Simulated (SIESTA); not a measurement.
The system is CrAuS2.

```
Au Cr S
1.0
     1.77062    1.02227    7.10803
    -1.77062    1.02227    7.10803
     0.00000   -2.04454    7.10803
Au Cr S
1 1 2
Direct
  0.00000 0.00000 0.00000
  0.50000 0.50000 0.50000
  0.10768 0.10768 0.10768
  0.89232 0.89232 0.89232
```

The cell comes from a database or a generator and needn't be the stable form of this composition.

Base run:

```yaml
Program: SIESTA 5.4.2
Functional: PBEsol
Potentials_or_basis: PseudoDojo 0.4 standard (PBEsol files)
Basis: DZP (energy shift 0.003 Ry; two zetas on semicore shells)
Grid_cutoff: 800 Ry
Energy_shift: 0.003 Ry
k_mesh: 9 × 9 × 9
Occupations: fermi-dirac, width 0.05 eV
Spin: collinear spin, ferromagnetic start
Starting_moments: "[0.0, 3.0, 0.0, 0.0] μB"
```

Its results: band gap on the k mesh 0.59 eV, indirect (least direct gap 1.16 eV); pressure -3.5 GPa; net moment 3.00 μB per cell; site moments Au +0.01; Cr +3.18; S -0.09 μB; largest force 0.456 eV/Å.

Q: The run is repeated on the same cell with these changes: functional from PBEsol to LDA; potentials or basis from PseudoDojo 0.4 standard (PBEsol files) to PseudoDojo 0.4 standard (LDA files). What comes out?

A: Band gap on the k mesh 0.41 eV, indirect (least direct gap 0.93 eV); pressure -6.5 GPa; net moment 3.00 μB per cell; site moments Au +0.02; Cr +3.13; S -0.07 μB; largest force 0.490 eV/Å.

Caveats: short orbitals over semicore shells can move pressures by several GPa; spin-orbit coupling is left out, which moves the levels of the heavy elements; the basis of atomic orbitals isn't converged, which shifts pressures, moduli and gaps; a cell with one magnetic atom can't hold antiferromagnetic order, which such compounds often take.

Wall times with 4 atoms in the input: LDA band structure, 9.3 min; PBEsol band structure, 11 min. They ran on one thread of Intel Xeon 6975P-C (Granite Rapids). Launch command of the longer: `siesta CrAuS2.fdf > CrAuS2.out 2>&1`. Each time covers all that its run computed. The hosts were shared with other jobs.
